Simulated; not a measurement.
# C₂H₄Cl₂OSi: one molecule under many settings, part 2 of 2

Gaussian basis; the settings change from run to run. The steps go on from the part before.

## Step 9: PBE0-DH/def2-SVP

Contents of in.yaml:

```yaml
crystal:
  periodic: [false, false, false]
  atoms:
    - {symbol: C, position_ang: [0.155811, -1.128492, 1.359794]}
    - {symbol: C, position_ang: [-0.533007, -0.094006, 0.886824]}
    - {symbol: Si, position_ang: [-0.149456, 0.678934, -0.730395]}
    - {symbol: O, position_ang: [1.106919, -0.115405, -1.387211]}
    - {symbol: Cl, position_ang: [-1.774437, 0.607012, -1.976149]}
    - {symbol: Cl, position_ang: [0.297118, 2.665243, -0.500778]}
    - {symbol: H, position_ang: [-0.078422, -1.580424, 2.319151]}
    - {symbol: H, position_ang: [0.981099, -1.563774, 0.805635]}
    - {symbol: H, position_ang: [-1.353857, 0.315428, 1.470785]}
    - {symbol: H, position_ang: [1.431433, 0.164185, -2.244755]}
basis:
  gaussian: {orbitals: def2-SVP}
hamiltonian: {xc: {name: PBE0-DH}}
output: {forces: true}
```

Command:

```console
$ dft run in.yaml --threads 2 --pin off --events-out ev --progress --plain --max-ram 32768MiB --backend cpu
```

The log of the run (excerpt; [...] marks lines left out):

```text
Functional definition: PBE0-DH
  name "PBE0-DH"
  cite "Brémond & Adamo, J. Chem. Phys. 135, 024106 (2011) doi:10.1063/1.3604569"
  cite "Perdew, Burke & Ernzerhof, Phys. Rev. Lett. 77, 3865 (1996) doi:10.1103/PhysRevLett.77.3865"
[...]
1110 factors; integrals over basis functions are off by at most 1.2e-3 eV
[...]
mean field -37077.46982458 eV, -1362.5718840418 hartree, gradient 6.8e-6 eV, S^2 0.000000; 0 other end points of the search recorded, 0 dependent functions left out
18 core orbitals not correlated: weight in the atoms' cores, before any rotation towards them, 1.000 or more for the frozen orbitals, at most 0.000 for the correlated occupied ones
reference -37077.46984152 eV, -1362.5718846640 hartree; 18, 18 occupied and 80, 80 virtual orbitals, 1110 factors
second order -26.98838973 eV of doubles, -0.00000000 eV of singles
[...]
Total energy: -37080.84339023 eV, -1362.6958602927 hartree
Atom 0 at     0.155811    -1.128492     1.359794 Å, force     0.072937    -0.111254     0.052287 eV/Å
Atom 1 at    -0.533007    -0.094006     0.886824 Å, force    -0.062547     0.199297    -0.189379 eV/Å
Atom 2 at    -0.149456     0.678934    -0.730395 Å, force    -0.281727     0.096309     0.262368 eV/Å
Atom 3 at     1.106919    -0.115405    -1.387211 Å, force     0.372720    -0.187142    -0.265037 eV/Å
Atom 4 at    -1.774437     0.607012    -1.976149 Å, force    -0.109713    -0.006506    -0.095868 eV/Å
Atom 5 at     0.297118     2.665243    -0.500778 Å, force     0.037934     0.139442     0.009565 eV/Å
Atom 6 at    -0.078422    -1.580424     2.319151 Å, force    -0.045676    -0.080272     0.176399 eV/Å
Atom 7 at     0.981099    -1.563774     0.805635 Å, force     0.161761    -0.076692    -0.120633 eV/Å
Atom 8 at    -1.353857     0.315428     1.470785 Å, force    -0.149659     0.064931     0.120423 eV/Å
Atom 9 at     1.431433     0.164185    -2.244755 Å, force     0.003969    -0.038111     0.049875 eV/Å
Dipole moment:     0.189589    -0.222320     0.039800 e Å
```

Run time: 8.5 s. Hardware: 2 threads of AMD EPYC 7R13, shared host; peak memory 0.31 GiB.

Largest force 0.494 eV/Å, dipole 1.42 D.

## Step 10: SVWN5/6-31++G**

This run has charge -1, multiplicity 2, atoms shaken by 0.15 Å, density fitting with cc-pVTZ-jkfit.

Contents of in.yaml:

```yaml
crystal:
  periodic: [false, false, false]
  atoms:
    - {symbol: C, position_ang: [0.178363, -1.073196, 1.533063]}
    - {symbol: C, position_ang: [-0.462642, -0.326881, 0.944215]}
    - {symbol: Si, position_ang: [-0.092099, 0.540615, -0.732488]}
    - {symbol: O, position_ang: [1.008706, -0.072341, -1.288681]}
    - {symbol: Cl, position_ang: [-1.800324, 0.694547, -2.040505]}
    - {symbol: Cl, position_ang: [0.048493, 2.598291, -0.312430]}
    - {symbol: H, position_ang: [0.109354, -1.705817, 2.446760]}
    - {symbol: H, position_ang: [1.087823, -1.777795, 1.002697]}
    - {symbol: H, position_ang: [-1.195617, 0.274902, 1.404108]}
    - {symbol: H, position_ang: [1.289088, 0.189761, -2.430229]}
basis:
  gaussian: {orbitals: "6-31++G**", fitting: {mean_field: cc-pVTZ-jkfit}}
total_charge: -1
magnetization: {spin_polarized: true, initial_magnetization: 1}
hamiltonian: {xc: {name: SVWN5}}
output: {forces: true}
```

The command is unchanged.

The log of the run (excerpt; [...] marks lines left out):

```text
Functional definition: SVWN5
  name "SVWN5"
  cite "Dirac, Proc. Camb. Phil. Soc. 26, 376 (1930) doi:10.1017/S0305004100016108"
  cite "Slater, Phys. Rev. 81, 385 (1951) doi:10.1103/PhysRev.81.385"
  cite "Vosko, Wilk & Nusair, Can. J. Phys. 58, 1200 (1980) doi:10.1139/p80-159"
[...]
720 factors; integrals over basis functions are off by at most 2.6e-1 eV
[...]
mean field -36960.96455699 eV, -1358.2903944278 hartree, gradient 6.5e-6 eV, S^2 0.750587; 10 other end points of the search recorded, 0 dependent functions left out
[...]
reference -36960.96460229 eV, -1358.2903960927 hartree; 37, 36 occupied and 113, 114 virtual orbitals, 720 factors
Total energy: -36960.96460229 eV, -1358.2903960927 hartree
Atom 0 at     0.178363    -1.073196     1.533063 Å, force    12.785792   -16.025673     7.567400 eV/Å
Atom 1 at    -0.462642    -0.326881     0.944215 Å, force    -9.243322    13.057104   -10.046180 eV/Å
Atom 2 at    -0.092099     0.540615    -0.732488 Å, force   -13.167146     6.539446     6.889674 eV/Å
Atom 3 at     1.008706    -0.072341    -1.288681 Å, force    13.341712    -6.559262    -8.725617 eV/Å
Atom 4 at    -1.800324     0.694547    -2.040505 Å, force     0.330514    -0.392180     0.608119 eV/Å
Atom 5 at     0.048493     2.598291    -0.312430 Å, force     0.105789    -0.013121     0.307769 eV/Å
Atom 6 at     0.109354    -1.705817     2.446760 Å, force    -0.707642     1.235192     0.487763 eV/Å
Atom 7 at     1.087823    -1.777795     1.002697 Å, force    -1.671617     2.026698     0.499683 eV/Å
Atom 8 at    -1.195617     0.274902     1.404108 Å, force    -1.828852     0.680167     1.077659 eV/Å
Atom 9 at     1.289088     0.189761    -2.430229 Å, force     0.054775    -0.548370     1.333730 eV/Å
Dipole moment:    -1.006059     0.164450     1.422804 e Å
```

Run time: 7.5 s. Hardware: 2 threads of AMD EPYC 7R13, shared host; peak memory 0.28 GiB.

Largest force 21.853 eV/Å, ⟨S²⟩ 0.751.

## Step 11: The runs in one table

```csv
level,charge,multiplicity,geometry,functions,energy (eV),time
B2GP-PLYP/cc-pVTZ-DK,0,1,relaxed,248,-37194.032,26 s
r2SCAN0/STO-3G,0,1,relaxed,46,-36691.388,1.4 s
CAM-B3LYP/aug-cc-pVTZ,0,1,relaxed,380,-37115.330,17 s
revPBE0/def2-TZVPD,1,2,scaled,285,-37095.815,12 s
B3LYP/def2-SVP,0,1,"relaxed, point charge",116,-37101.279,6 s
B3LYP5/aug-pcseg-2,0,1,shaken,380,-37100.524,4.7 s
wB97X-V/aug-pcseg-2,-1,2,"shaken, point charge",380,-37104.926,18 s
PBE0-DH/def2-SVP,0,1,relaxed,116,-37080.843,8.5 s
SVWN5/6-31++G**,-1,2,shaken,150,-36960.965,7.5 s
```

## Step 12: What came out

What follows sums up all 2 parts.

| quantity | value |
| --- | --- |
| runs | 9 |
| quickest | r2SCAN0/STO-3G, 1.4 s |
| slowest | B2GP-PLYP/cc-pVTZ-DK, 26 s |
| spread of total energies, same state and geometry | 502.6 eV |
| dipole, same state and geometry | 1.39 to 1.42 D |

In words: Run time spans a factor of 19, from r2SCAN0/STO-3G to B2GP-PLYP/cc-pVTZ-DK. The jobs differ in tasks and options as well as level. The totals spread over 503 eV; they can't be compared across methods or bases. Some of these runs are scalar-relativistic and others not, which shifts the totals of all-electron atoms past neon by eV; core potentials, where a basis has them, take the core out of the total altogether. At the PBE0-D4/def2-TZVP geometry and in the same state, runs without warnings or point charges leave forces up to 0.49 eV/Å (PBE0-DH/def2-SVP), against 29.7 eV/Å where the atoms were moved. At that geometry and state the dipole changes by 2 % between the lowest and highest value.
